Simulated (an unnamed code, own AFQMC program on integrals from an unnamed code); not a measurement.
# CrO+ (doublet): quantum Monte Carlo beside coupled cluster at distance Cr1–O2 = 1.510 Å, def2-TZVP

How near does AFQMC come to the top of the ladder for CrO+ (doublet)?

Computed with the unnamed code, Gaussian basis, and an in-house AFQMC program on its integrals; all values are calculated. Level: def2-TZVP, frozen cores.

Plan: PBE (unrestricted); CCSD(T) on UHF; r2SCAN (unrestricted); PBE0 (unrestricted); CCSDT(Q) on UHF; B3LYP (unrestricted); wB97M-V (unrestricted); B2PLYP (unrestricted); Phaseless AFQMC, CISD trial on UHF; Phaseless AFQMC, single-determinant trial on UHF.

21 further runs of the same task are left out: 2 for a known fault of the program, 13 that didn't finish, 6 set aside as unsound or not needed.

## (1) The system

The geometry derives from a PBE0/def2-TZVP stationary point (not a proven minimum). One bond is set to the value named and the two fragments are kept rigid.

2 atoms, charge 1, spin multiplicity 2.

Atoms are counted from 1 here; the program's logs count them from 0.

Bond lengths: Cr1–O2 1.510 Å.

## (2) PBE (unrestricted)

File in.yaml:

```yaml
crystal:
  periodic: [false, false, false]
  atoms:
    - {symbol: Cr, position_ang: [0.000000, 0.000000, 0.000000]}
    - {symbol: O, position_ang: [0.000000, 0.000000, 1.510000]}
basis:
  gaussian: {orbitals: def2-TZVP}
total_charge: 1
magnetization: {spin_polarized: true, initial_magnetization: 1}
hamiltonian: {xc: {name: PBE}}
output: {orbitals: {seedname: orbitals}}
```

Run with:

```sh
> dft run in.yaml --threads 1 --pin off --events-out ev --progress --plain --max-ram 5632MiB --backend cpu
```

The program printed:

```text
Functional definition: PBE
  name "PBE"
  cite "Perdew, Burke & Ernzerhof, Phys. Rev. Lett. 77, 3865 (1996) doi:10.1103/PhysRevLett.77.3865"
  parent pbe
  parameter kappa = 0.804
  parameter beta = 0.06672455060314922
  exchange = pbe_x(kappa = kappa, mu = beta*pi^2/3)
  correlation = pbe_c(beta = beta)
580 factors; their error is unknown
mean field evaluation 1: about -30430.4176 eV, gradient 8.2e1 eV
mean field evaluation 2: about -30195.6584 eV, gradient 2.1e2 eV
mean field evaluation 4: about -30437.6112 eV, gradient 8.0e1 eV
mean field evaluation 8: about -30438.1586 eV, gradient 7.6e1 eV
mean field evaluation 16: about -30451.6362 eV, gradient 4.0e-1 eV
mean field evaluation 32: about -30430.4176 eV, gradient 8.2e1 eV
mean field evaluation 64: about -30451.6329 eV, gradient 1.0e-3 eV
mean field evaluation 96: about -30451.6329 eV, gradient 3.8e-5 eV
mean field evaluation 128: about -30451.6288 eV, gradient 9.1e-1 eV
mean field evaluation 160: about -30451.4653 eV, gradient 1.8e0 eV
mean field evaluation 192: about -30451.3002 eV, gradient 9.2e-1 eV
mean field -30451.63636050 eV, -1119.0769953878 hartree, gradient 3.5e-6 eV, S^2 1.467495; 15 other end points of the search recorded, 0 dependent functions left out
reference -30451.63639685 eV, -1119.0769967237 hartree; 16, 15 occupied and 60, 61 virtual orbitals, 580 factors
Total energy: -30451.63639685 eV, -1119.0769967237 hartree
```

Wall time 23 s (1 thread of AMD EPYC 7R13 (Zen 3), shared host); peak memory 1.7 GiB.

From the report: ⟨S²⟩ of the determinant 1.467 (pure doublet: 0.75). The determinant is far from a pure spin state, so its energy mixes those of several spin states (harmless only where they are near-degenerate, as at dissociation).

## (3) CCSD(T) on UHF

Edit in.yaml of step 2 so:

```diff
@@ -9,3 +9,2 @@
 magnetization: {spin_polarized: true, initial_magnetization: 1}
-hamiltonian: {xc: {name: PBE}}
-output: {orbitals: {seedname: orbitals}}
+correlation: {method: ccsd_t, electrons: outside_noble_gas, hamiltonian_folder: ham}
```

Run with:

```sh
> dft run in.yaml --threads 1 --pin off --events-out ev --progress --plain --max-ram 16896MiB --backend cuda --devices 0, --max-vram 18GiB
```

The program printed, cut to the lines that bear on the results:

```text
Functional definition: HF
  name "HF"
  cite "Fock, Z. Phys. 61, 126 (1930) doi:10.1007/BF01340294"
  parent pbe
[...]
634 factors; integrals over basis functions are off by at most 8.9e-4 eV
[...]
mean field -30417.34387207 eV, -1117.8167696825 hartree, gradient 4.5e-6 eV, S^2 2.419808; 60 other end points of the search recorded, 0 dependent functions left out
determinant -30417.34387207 eV, -1117.8167696825 hartree, with singles and doubles -30427.58811583 eV, -1118.1932386968 hartree
determinant -30417.32396428 eV, -1117.8160380847 hartree, with singles and doubles -30427.50179714 eV, -1118.1900665435 hartree
determinant -30417.32231812 eV, -1117.8159775893 hartree, with singles and doubles -30427.49873532 eV, -1118.1899540235 hartree
determinant -30416.87926946 eV, -1117.7996958514 hartree, with singles and doubles -30427.39411182 eV, -1118.1861091808 hartree
[...]
determinant -30416.36094574 eV, -1117.7806478060 hartree, with singles and doubles -30427.64027673 eV, -1118.1951555744 hartree
determinant -30416.30872226 eV, -1117.7787286285 hartree, with singles and doubles -30427.48160618 eV, -1118.1893245394 hartree
determinant -30416.54424835 eV, -1117.7873840526 hartree, with singles and doubles -30427.16300912 eV, -1118.1776163134 hartree
10 core orbitals not correlated: weight in the atoms' cores, before any rotation towards them, 0.990 or more for the frozen orbitals, at most 0.013 for the correlated occupied ones
reference -30417.34387207 eV, -1117.8167696825 hartree; 6, 5 occupied and 60, 61 virtual orbitals, 634 factors
second order -8.51949986 eV of doubles, -0.00000000 eV of singles
cycle   1  -10.61096937 eV  change    5.9e-6 eV  update   5.7e-6
perturbative correction -0.91992194 eV, -0.0338065076 hartree
WARN: the results are in doubt because among natural orbitals the method converges to other amplitudes
Total energy: -30428.87476338 eV, -1118.2405221221 hartree
In doubt: among natural orbitals the method converges to other amplitudes
```

Wall time 36 s (1 × NVIDIA H100 80GB HBM3 with 1 thread of AMD EPYC 7R13 (Zen 3), shared host); peak host memory 1.7 GiB.

From the report: ⟨S²⟩ of the determinant 2.420 (pure doublet: 0.75); correlation -11.5309 eV; T1 0.134; largest double amplitude 0.11. The determinant is far from a pure spin state, so its energy mixes those of several spin states (harmless only where they are near-degenerate, as at dissociation). Mind the lines of doubt at the end of the log.

This run also writes the integrals to the folder ham.

## (4) r2SCAN (unrestricted)

Edit in.yaml of step 3 so:

```diff
@@ -9,2 +9,2 @@
 magnetization: {spin_polarized: true, initial_magnetization: 1}
-correlation: {method: ccsd_t, electrons: outside_noble_gas, hamiltonian_folder: ham}
+hamiltonian: {xc: {name: r2SCAN}}
```

Run with:

```sh
> dft run in.yaml --threads 1 --pin off --events-out ev --progress --plain --max-ram 5632MiB --backend cpu
```

The program printed, cut to the lines that bear on the results:

```text
Functional definition: r2SCAN
  name "r2SCAN"
  cite "Furness, Kaplan, Ning, Perdew & Sun, J. Phys. Chem. Lett. 11, 8208 (2020) doi:10.1021/acs.jpclett.0c02405"
  cite "Furness, Kaplan, Ning, Perdew & Sun, J. Phys. Chem. Lett. 11, 9248 (2020) doi:10.1021/acs.jpclett.0c03077"
  parent r2scan
[...]
580 factors; their error is unknown
[...]
mean field -30457.86463751 eV, -1119.3058803463 hartree, gradient 2.9e-6 eV, S^2 1.551824; 15 other end points of the search recorded, 0 dependent functions left out
reference -30457.86464556 eV, -1119.3058806420 hartree; 16, 15 occupied and 60, 61 virtual orbitals, 580 factors
Total energy: -30457.86464556 eV, -1119.3058806420 hartree
```

It took 49 s on 1 thread of AMD EPYC 7R13 (Zen 3), shared host; peak memory 1.7 GiB.

From the report: ⟨S²⟩ of the determinant 1.552 (pure doublet: 0.75). The determinant is far from a pure spin state, so its energy mixes those of several spin states (harmless only where they are near-degenerate, as at dissociation).

## (5) PBE0 (unrestricted)

Edit in.yaml of step 4 so:

```diff
@@ -9,2 +9,3 @@
 magnetization: {spin_polarized: true, initial_magnetization: 1}
-hamiltonian: {xc: {name: r2SCAN}}
+hamiltonian: {xc: {name: PBE0}}
+output: {orbitals: {seedname: orbitals}}
```

Same command.

The program printed, cut to the lines that bear on the results:

```text
Functional definition: PBE0
  name "PBE0"
  cite "Adamo & Barone, J. Chem. Phys. 110, 6158 (1999) doi:10.1063/1.478522"
  cite "Perdew, Burke & Ernzerhof, Phys. Rev. Lett. 77, 3865 (1996) doi:10.1103/PhysRevLett.77.3865"
  parent pbe
[...]
640 factors; their error is unknown
[...]
mean field -30451.17699203 eV, -1119.0601139081 hartree, gradient 7.6e-6 eV, S^2 1.530353; 14 other end points of the search recorded, 0 dependent functions left out
reference -30451.17701110 eV, -1119.0601146089 hartree; 16, 15 occupied and 60, 61 virtual orbitals, 640 factors
Total energy: -30451.17701110 eV, -1119.0601146089 hartree
```

It took 30 s on 1 thread of AMD EPYC 7R13 (Zen 3), shared host; peak memory 1.7 GiB.

From the report: ⟨S²⟩ of the determinant 1.530 (pure doublet: 0.75). The determinant is far from a pure spin state, so its energy mixes those of several spin states (harmless only where they are near-degenerate, as at dissociation).

## (6) CCSDT(Q) on UHF

Edit in.yaml of step 5 so:

```diff
@@ -9,3 +9,2 @@
 magnetization: {spin_polarized: true, initial_magnetization: 1}
-hamiltonian: {xc: {name: PBE0}}
-output: {orbitals: {seedname: orbitals}}
+correlation: {method: ccsdt_q, electrons: outside_noble_gas}
```

Run with:

```sh
> dft run in.yaml --threads 1 --pin off --events-out ev --progress --plain --max-ram 16896MiB --backend cuda --devices 0, --max-vram 18GiB
```

The program printed, cut to the lines that bear on the results:

```text
Functional definition: HF
  name "HF"
  cite "Fock, Z. Phys. 61, 126 (1930) doi:10.1007/BF01340294"
  parent pbe
[...]
1087 factors; integrals over basis functions are off by at most 1.4e-7 eV
[...]
mean field -30417.34389980 eV, -1117.8167707016 hartree, gradient 2.3e-6 eV, S^2 2.419805; 61 other end points of the search recorded, 0 dependent functions left out
determinant -30417.34389980 eV, -1117.8167707016 hartree, with singles and doubles -30427.59117636 eV, -1118.1933511692 hartree
determinant -30417.32399044 eV, -1117.8160390459 hartree, with singles and doubles -30427.50421162 eV, -1118.1901552739 hartree
determinant -30417.32234430 eV, -1117.8159785513 hartree, with singles and doubles -30427.49983470 eV, -1118.1899944250 hartree
determinant -30416.87928889 eV, -1117.7996965655 hartree, with singles and doubles -30427.39721444 eV, -1118.1862232002 hartree
[...]
determinant -30416.54427880 eV, -1117.7873851715 hartree, with singles and doubles -30427.16339002 eV, -1118.1776303112 hartree
determinant -30415.00648013 eV, -1117.7308721129 hartree, with singles and doubles -30424.91537876 eV, -1118.0950174211 hartree
10 core orbitals not correlated: weight in the atoms' cores, before any rotation towards them, 0.990 or more for the frozen orbitals, at most 0.013 for the correlated occupied ones
reference -30417.34389980 eV, -1117.8167707016 hartree; 6, 5 occupied and 60, 61 virtual orbitals, 1087 factors
second order -8.51951181 eV of doubles, -0.00000000 eV of singles
cycle   1  -8.39061860 eV  change    1.3e-1 eV  update   1.7e-1
[...]
cycle  10  -11.93113494 eV  change    1.3e-7 eV  update   1.3e-7
perturbative correction -0.29946693 eV, -0.0110052066 hartree
WARN: the results are in doubt because among natural orbitals the method converges to other amplitudes
Total energy: -30429.57450167 eV, -1118.2662370300 hartree
In doubt: among natural orbitals the method converges to other amplitudes
```

Wall time 66 s (1 × NVIDIA H100 80GB HBM3 with 1 thread of AMD EPYC 7R13 (Zen 3), shared host); peak host memory 1.7 GiB.

From the report: ⟨S²⟩ of the determinant 2.420 (pure doublet: 0.75); correlation -12.2306 eV; T1 0.149; largest double amplitude 0.26. The determinant is far from a pure spin state, so its energy mixes those of several spin states (harmless only where they are near-degenerate, as at dissociation). Mind the lines of doubt at the end of the log.

(Part 1 of 2 ends here.)
